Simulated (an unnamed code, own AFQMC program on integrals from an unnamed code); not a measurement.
# GaP (triplet): quantum Monte Carlo beside coupled cluster, aug-cc-pVDZ, part 2 of 2

unnamed code, Gaussian basis, and an in-house AFQMC program on its integrals; all values are calculated; aug-cc-pVDZ, frozen cores. Earlier steps stand in the parts before.

## (10) CCSD(T) on UHF

File in.yaml:

```yaml
crystal:
  periodic: [false, false, false]
  atoms:
    - {symbol: P, position_ang: [0.000000, 0.000000, 0.000000]}
    - {symbol: Ga, position_ang: [0.000000, 0.000000, 2.129300]}
basis:
  gaussian: {orbitals: "def2-TZVPPD.json"}
magnetization: {spin_polarized: true, initial_magnetization: 2}
correlation: {method: ccsd_t, electrons: outside_noble_gas}
```

Started as:

```
$ dft run in.yaml --threads 1 --pin off --events-out ev --progress --plain --max-ram 1382MiB
```

What it wrote:

```text
Functional definition: HF
  name "HF"
  cite "Fock, Z. Phys. 61, 126 (1930) doi:10.1007/BF01340294"
  parent pbe
  exchange = exact_x
  correlation = 0
626 factors; integrals over basis functions are off by at most 9.9e-4 eV
mean field evaluation 1: about -61604.1590 eV, gradient 9.2e0 eV
mean field evaluation 2: about -61604.2298 eV, gradient 9.2e0 eV
mean field evaluation 4: about -61605.0990 eV, gradient 1.8e0 eV
mean field evaluation 8: about -61605.1466 eV, gradient 3.1e-1 eV
mean field evaluation 16: about -61605.1502 eV, gradient 5.3e-6 eV
mean field evaluation 32: about -61605.2243 eV, gradient 1.7e-6 eV
mean field evaluation 64: about -61605.1502 eV, gradient 4.7e-6 eV
mean field evaluation 96: about -61605.1668 eV, gradient 1.9e-1 eV
mean field evaluation 128: about -61605.1885 eV, gradient 4.4e-1 eV
mean field evaluation 160: about -61605.2203 eV, gradient 1.2e-1 eV
mean field evaluation 192: about -61605.2135 eV, gradient 8.2e-1 eV
mean field evaluation 224: about -61605.0965 eV, gradient 6.4e-1 eV
mean field evaluation 256: about -61605.2044 eV, gradient 1.3e-1 eV
mean field evaluation 288: about -61602.3549 eV, gradient 6.0e0 eV
mean field evaluation 320: about -61602.3140 eV, gradient 3.2e0 eV
mean field evaluation 352: about -61602.7053 eV, gradient 2.2e0 eV
mean field evaluation 384: about -61601.5335 eV, gradient 8.7e0 eV
mean field evaluation 416: about -61605.1488 eV, gradient 1.3e-1 eV
mean field evaluation 448: about -61601.6436 eV, gradient 1.7e0 eV
mean field evaluation 480: about -61601.8041 eV, gradient 4.4e-1 eV
mean field evaluation 512: about -61601.8113 eV, gradient 4.1e-1 eV
mean field evaluation 544: about -61603.1193 eV, gradient 9.3e-1 eV
mean field evaluation 576: about -61602.7398 eV, gradient 8.4e-2 eV
mean field evaluation 608: about -61602.8077 eV, gradient 5.5e0 eV
mean field evaluation 640: about -61601.3771 eV, gradient 1.0e0 eV
mean field evaluation 672: about -61604.8754 eV, gradient 4.5e0 eV
mean field evaluation 704: about -61605.1670 eV, gradient 5.3e-2 eV
mean field evaluation 736: about -61603.1581 eV, gradient 1.6e-1 eV
mean field evaluation 768: about -61602.7382 eV, gradient 2.3e-1 eV
mean field evaluation 800: about -61601.5849 eV, gradient 1.7e0 eV
mean field evaluation 832: about -61601.5928 eV, gradient 5.6e-1 eV
mean field evaluation 864: about -61601.5215 eV, gradient 1.0e0 eV
mean field evaluation 896: about -61601.4062 eV, gradient 4.7e-2 eV
mean field evaluation 928: about -61600.9311 eV, gradient 3.6e-4 eV
mean field evaluation 960: about -61601.2816 eV, gradient 7.1e-1 eV
mean field evaluation 992: about -61605.1502 eV, gradient 6.6e-4 eV
mean field evaluation 1024: about -61603.6618 eV, gradient 7.9e0 eV
mean field evaluation 1056: about -61600.3519 eV, gradient 1.6e1 eV
mean field evaluation 1088: about -61605.1502 eV, gradient 7.5e-2 eV
mean field evaluation 1120: about -61605.1502 eV, gradient 7.6e-2 eV
mean field -61605.22432507 eV, -2263.9502364256 hartree, gradient 3.2e-6 eV, S^2 2.195214; 16 other end points of the search recorded, 0 dependent functions left out
determinant -61605.22432507 eV, -2263.9502364256 hartree, with singles and doubles -61610.13827288 eV, -2264.1308206766 hartree
determinant -61605.16711459 eV, -2263.9481339793 hartree, with singles and doubles -61610.04526839 eV, -2264.1274028247 hartree
determinant -61605.15019133 eV, -2263.9475120609 hartree, with singles and doubles -61610.33592742 eV, -2264.1380843470 hartree
determinant -61603.15951878 eV, -2263.8743561940 hartree, with singles and doubles -61607.36654022 eV, -2264.0289613802 hartree
determinant -61602.73993077 eV, -2263.8589366189 hartree, with singles and doubles -61607.28511139 eV, -2264.0259689258 hartree
determinant -61605.22432507 eV, -2263.9502364256 hartree, with singles and doubles -61610.21583367 eV, -2264.1336709832 hartree
determinant -61605.16711459 eV, -2263.9481339793 hartree, with singles and doubles -61609.99147358 eV, -2264.1254259019 hartree
determinant -61605.15019133 eV, -2263.9475120609 hartree, with singles and doubles -61610.28222548 eV, -2264.1361108370 hartree
19 core orbitals not correlated: weight in the atoms' cores, before any rotation towards them, 0.995 or more for the frozen orbitals, at most 0.005 for the correlated occupied ones
reference -61605.15019133 eV, -2263.9475120609 hartree; 5, 3 occupied and 78, 80 virtual orbitals, 626 factors
second order -4.43385160 eV of doubles, -0.00000000 eV of singles
cycle   1  -5.13203272 eV  change    1.4e-6 eV  update   3.4e-6
perturbative correction -0.31602587 eV, -0.0116137364 hartree
Total energy: -61610.59824992 eV, -2264.1477245211 hartree
```

Run time: 76 s. Hardware: 1 thread of Intel Xeon Platinum 8488C (Sapphire Rapids), shared host; peak memory 0.47 GiB.

From the report: ⟨S²⟩ of the determinant 2.042 (pure triplet: 2.00); correlation -5.4481 eV; T1 0.027; largest double amplitude 0.06.

## (11) MP2 on UHF

File in.yaml:

```yaml
crystal:
  periodic: [false, false, false]
  atoms:
    - {symbol: P, position_ang: [0.000000, 0.000000, 0.000000]}
    - {symbol: Ga, position_ang: [0.000000, 0.000000, 2.129300]}
basis:
  gaussian: {orbitals: "def2-QZVPPD.json"}
magnetization: {spin_polarized: true, initial_magnetization: 2}
correlation: {method: mp2, electrons: outside_noble_gas}
```

The command is unchanged.

What it wrote:

```text
Functional definition: HF
  name "HF"
  cite "Fock, Z. Phys. 61, 126 (1930) doi:10.1007/BF01340294"
  parent pbe
  exchange = exact_x
  correlation = 0
1099 factors; integrals over basis functions are off by at most 8.2e-4 eV
mean field evaluation 1: about -61605.5548 eV, gradient 9.9e0 eV
mean field evaluation 2: about -61605.5556 eV, gradient 9.9e0 eV
mean field evaluation 4: about -61606.4264 eV, gradient 2.0e0 eV
mean field evaluation 8: about -61606.4778 eV, gradient 1.5e-1 eV
mean field evaluation 16: about -61606.4798 eV, gradient 6.4e-1 eV
mean field evaluation 32: about -61606.4708 eV, gradient 8.5e-1 eV
mean field evaluation 64: about -61604.5129 eV, gradient 1.6e-6 eV
mean field evaluation 96: about -61604.6547 eV, gradient 1.0e0 eV
mean field evaluation 128: about -61605.5457 eV, gradient 4.3e0 eV
mean field evaluation 160: about -61606.4719 eV, gradient 8.5e-1 eV
mean field -61606.55504837 eV, -2263.9991396048 hartree, gradient 2.1e-6 eV, S^2 2.198489; 14 other end points of the search recorded, 0 dependent functions left out
19 core orbitals not correlated: weight in the atoms' cores, before any rotation towards them, 0.996 or more for the frozen orbitals, at most 0.006 for the correlated occupied ones
reference -61606.55504837 eV, -2263.9991396048 hartree; 5, 3 occupied and 147, 149 virtual orbitals, 1099 factors
second order -4.25472040 eV of doubles, -0.00000000 eV of singles
Total energy: -61610.80976877 eV, -2264.1554976957 hartree
```

Wall time 66 s (1 thread of Intel Xeon Platinum 8488C (Sapphire Rapids), shared host); peak memory 0.43 GiB.

From the report: ⟨S²⟩ of the determinant 2.198 (pure triplet: 2.00).

## (12) Phaseless AFQMC, CISD trial on UHF

It reads the integrals that the CCSD(T) run on this determinant wrote.

Started as:

```
$ afqmc ham --method phaseless --trial cisd --walkers 60 --populations 1 --least-time 40 --time-step 0.005 --steps-per-block 50 --equilibration-blocks 28 --max-blocks 300 --target-error 0.00034 --factor-cut 1e-05 --start spin_pure --seed 9664 --release-times 0.24,0.51,0.99,1.62,2.4 --release-step 0.03 --release-every 4 --taylor-order 6
```

What it wrote:

```text
orbitals 44  electrons 5 3  factors 332 of 690
reference energy -2263.91137703 Eh
CCSD correlation -0.16097974 Eh in 13 cycles, weight of the determinant in the CISD state 0.8641
energy of the start -2264.071332 Eh
 block  time / (1/Eh)  mean weight  energy / Eh
     1     0.250  1.0005  -2264.069998
     2     0.500  0.9995  -2264.070767
     3     0.750  0.9997  -2264.072665
     4     1.000  1.0004  -2264.074456
     5     1.250  1.0000  -2264.075170
     6     1.500  0.9985  -2264.076634
     7     1.750  1.0013  -2264.077452
     8     2.000  1.0006  -2264.078811
     9     2.250  0.9998  -2264.082234
    10     2.500  1.0006  -2264.081262
    17     4.250  1.0001  -2264.085146
    25     6.250  1.0011  -2264.077102
    33     8.250  0.9994  -2264.096113
    41    10.250  0.9994  -2264.083447
    49    12.250  1.0014  -2264.079785
    57    14.250  1.0013  -2264.077965
    65    16.250  0.9998  -2264.080259
    73    18.250  0.9989  -2264.088246
    81    20.250  1.0017  -2264.078888
    89    22.250  1.0017  -2264.078297
    97    24.250  0.9993  -2264.081025
   105    26.250  0.9994  -2264.082457
   113    28.250  1.0001  -2264.078712
   121    30.250  0.9991  -2264.084163
   129    32.250  1.0000  -2264.079318
   137    34.250  1.0020  -2264.078553
   145    36.250  1.0000  -2264.082305
   153    38.250  1.0020  -2264.078936
   161    40.250  0.9990  -2264.085263
   169    42.250  0.9985  -2264.080457
   177    44.250  0.9993  -2264.084205
   185    46.250  0.9981  -2264.079088
   193    48.250  1.0001  -2264.080053
   201    50.250  0.9986  -2264.081225
   209    52.250  0.9990  -2264.082361
   217    54.250  1.0005  -2264.078580
   225    56.250  1.0004  -2264.081390
   233    58.250  1.0003  -2264.078193
   241    60.250  1.0010  -2264.079962
   249    62.250  1.0009  -2264.076192
   257    64.250  0.9998  -2264.084379
   265    66.250  1.0008  -2264.084427
   273    68.250  1.0010  -2264.090548
   281    70.250  1.0002  -2264.078374
   289    72.250  0.9997  -2264.081126
   297    74.250  0.9993  -2264.091879
   305    76.250  1.0020  -2264.083314
   313    78.250  1.0001  -2264.081383
   321    80.250  1.0022  -2264.087635
blocks merged  error / Eh  count
     1  0.000260  300
     2  0.000335  150
     4  0.000428  75
     8  0.000518  37
    16  0.000472  18
    32  0.000411  9
released: time / (1/Eh)  energy / Eh  error  mean overlap
  0.24  -2264.081876  0.000543  1.0089
  0.51  -2264.081735  0.000486  1.0070
  0.99  -2264.082200  0.000350  0.9971
  1.62  -2264.082099  0.000373  0.9997
  2.40  -2264.082772  0.000495  0.9761
energy -2264.082035 +/- 0.000518 Eh
```

Hardware: 1 thread of Intel Xeon Platinum 8488C (Sapphire Rapids), shared host.

Energy -61608.8107 ± 0.0141 eV. Caveats: constraint bias not in the error; error above the target.

## (13) Phaseless AFQMC, single-determinant trial on UHF

It reads the integrals that the CCSD(T) run on this determinant wrote.

Started as:

```
$ afqmc ham --method phaseless --trial hf --walkers 120 --populations 1 --least-time 40 --time-step 0.005 --steps-per-block 20 --equilibration-blocks 112 --max-blocks 600 --target-error 0.00102 --factor-cut 1e-05 --start spin_pure --seed 8572 --taylor-order 6
```

What it wrote:

```text
orbitals 44  electrons 5 3  factors 332 of 690
reference energy -2263.91137703 Eh
CCSD correlation -0.16097974 Eh in 13 cycles, weight of the determinant in the CISD state 0.8641
energy of the start -2263.911866 Eh
 block  time / (1/Eh)  mean weight  energy / Eh
     1     0.100  1.0004  -2263.930697
     2     0.200  1.0003  -2263.949482
     3     0.300  1.0020  -2263.964005
     4     0.400  0.9996  -2263.977344
     5     0.500  1.0007  -2263.984932
     6     0.600  0.9996  -2263.996656
     7     0.700  1.0008  -2264.005333
     8     0.800  1.0004  -2264.010707
     9     0.900  1.0009  -2264.023618
    10     1.000  1.0001  -2264.031139
    18     1.800  1.0001  -2264.059100
    35     3.500  1.0004  -2264.074553
    52     5.200  1.0008  -2264.121791
    69     6.900  1.0018  -2264.064871
    86     8.600  0.9998  -2264.079830
   103    10.300  1.0003  -2264.065555
   120    12.000  1.0007  -2264.075196
   137    13.700  0.9995  -2264.071009
   154    15.400  1.0006  -2264.083375
   171    17.100  1.0003  -2264.082131
   188    18.800  1.0001  -2264.089559
   205    20.500  1.0003  -2264.062791
   222    22.200  0.9996  -2264.070575
   239    23.900  0.9989  -2264.109822
   256    25.600  1.0011  -2264.085408
   273    27.300  0.9991  -2264.095912
   290    29.000  1.0002  -2264.079520
   307    30.700  1.0001  -2264.052853
   324    32.400  0.9987  -2264.073072
   341    34.100  1.0007  -2264.081178
   358    35.800  1.0011  -2264.091063
   375    37.500  1.0006  -2264.075932
   392    39.200  1.0001  -2264.063782
   409    40.900  0.9999  -2264.067187
   426    42.600  0.9999  -2264.089361
   443    44.300  0.9987  -2264.072599
   460    46.000  1.0005  -2264.094709
   477    47.700  0.9995  -2264.069001
   494    49.400  1.0007  -2264.064703
   511    51.100  0.9946  -2264.055821
   528    52.800  0.9988  -2264.057962
   545    54.500  0.9999  -2264.049564
   562    56.200  1.0007  -2264.082897
   579    57.900  0.9992  -2264.087821
   596    59.600  1.0016  -2264.058081
   613    61.300  0.9980  -2264.092780
   630    63.000  0.9998  -2264.080956
   647    64.700  1.0020  -2264.091792
   664    66.400  0.9999  -2264.069179
   681    68.100  0.9995  -2264.062064
   698    69.800  1.0001  -2264.072568
blocks merged  error / Eh  count
     1  0.000473  600
     2  0.000635  300
     4  0.000835  150
     8  0.001090  75
    16  0.001419  37
    32  0.001706  18
    64  0.001456  9
energy -2264.077335 +/- 0.001706 Eh
```

Energy -61608.6829 ± 0.0464 eV. Caveats: constraint bias not in the error; error above the target.

## (14) Free-projection AFQMC, CISD trial on UHF

It reads the integrals that the CCSD(T) run on this determinant wrote.

Started as:

```
$ afqmc ham --method free --trial cisd --walkers 60 --time-step 0.03 --max-blocks 80 --target-error 0.00034 --factor-cut 1e-05 --seed 6769 --times 0,0.3,0.6,1.2,1.8,2.4,3.6,4.8,6 --taylor-order 8
```

What it wrote:

```text
orbitals 44  electrons 5 3  factors 332 of 690
reference energy -2263.91137703 Eh
CCSD correlation -0.16097974 Eh in 13 cycles, weight of the determinant in the CISD state 0.8641
repeat  energy at the last time / Eh  error
    10  -2264.083891  0.001368
    20  -2264.082914  0.001257
    30  -2264.082178  0.000852
    40  -2264.082302  0.000788
    50  -2264.082626  0.000751
    60  -2264.082829  0.000676
    70  -2264.082632  0.000626
    80  -2264.083352  0.000649
time / (1/Eh)  energy / Eh  error  mean overlap
  0.00  -2264.072339  0.000123  1.1561
  0.30  -2264.076384  0.000154  1.1494
  0.60  -2264.078448  0.000173  1.1549
  1.20  -2264.080687  0.000230  1.1531
  1.80  -2264.081732  0.000246  1.1495
  2.40  -2264.081985  0.000302  1.1490
  3.60  -2264.082506  0.000381  1.1634
  4.80  -2264.082774  0.000485  1.1635
  6.00  -2264.083352  0.000649  1.1698
energy -2264.083352 +/- 0.000649 Eh
```

Energy -61608.8466 ± 0.0177 eV. Caveats: remainder of the start not in the error; error above the target.

## (15) AFQMC on the ladder

On the UHF determinant, counted from CCSDT(Q) (a yardstick, not exact):

| level | energy (eV) | from CCSDT(Q) (kJ/mol) | statistical error (kJ/mol) |
| --- | --- | --- | --- |
| HF | -61604.1669 | +450.1 |  |
| MP2 | -61607.8353 | +96.2 |  |
| CCSD | -61608.5474 | +27.5 |  |
| CCSD(T) | -61608.7705 | +5.9 |  |
| CCSDT(Q) | -61608.8320 | 0.0 |  |
| Phaseless AFQMC, CISD trial, step 0.005, 60 walkers | -61608.8107 | +2.0 | 1.4 |
| Phaseless AFQMC, single-determinant trial, step 0.005, 120 walkers | -61608.6829 | +14.4 | 4.5 |
| Free-projection AFQMC, CISD trial, step 0.03, 60 walkers | -61608.8466 | -1.4 | 1.7 |

The functionals' totals stand on their own zeros and serve differences with other points: PBE -61651.799 eV; r2SCAN -61662.835 eV; PBE0 -61653.547 eV; B3LYP -61665.812 eV; wB97M-V -61660.575 eV; B2PLYP -61649.116 eV.

## (16) Outcome

This closing draws on all 2 parts.

| quantity | value |
| --- | --- |
| CCSD(T) on UHF from CCSDT(Q) | +5.9 kJ/mol |
| Phaseless AFQMC, CISD trial on UHF from CCSDT(Q) | +2.0 ± 1.4 kJ/mol |
| Phaseless AFQMC, single-determinant trial on UHF from CCSDT(Q) | +14.4 ± 4.5 kJ/mol |
| Free-projection AFQMC, CISD trial on UHF from CCSDT(Q) | -1.4 ± 1.7 kJ/mol |

**Reading.** On UHF the phaseless walk with the CISD trial lies +2.0 kJ/mol from CCSDT(Q), within three error bars. Free projection has no constraint; at the last time it gives -1.4 ± 1.7 kJ/mol, and from a start that isn't spin pure other spins can mix in. Error bars are statistical and leave out the constraint, the time step and what remains of the start.
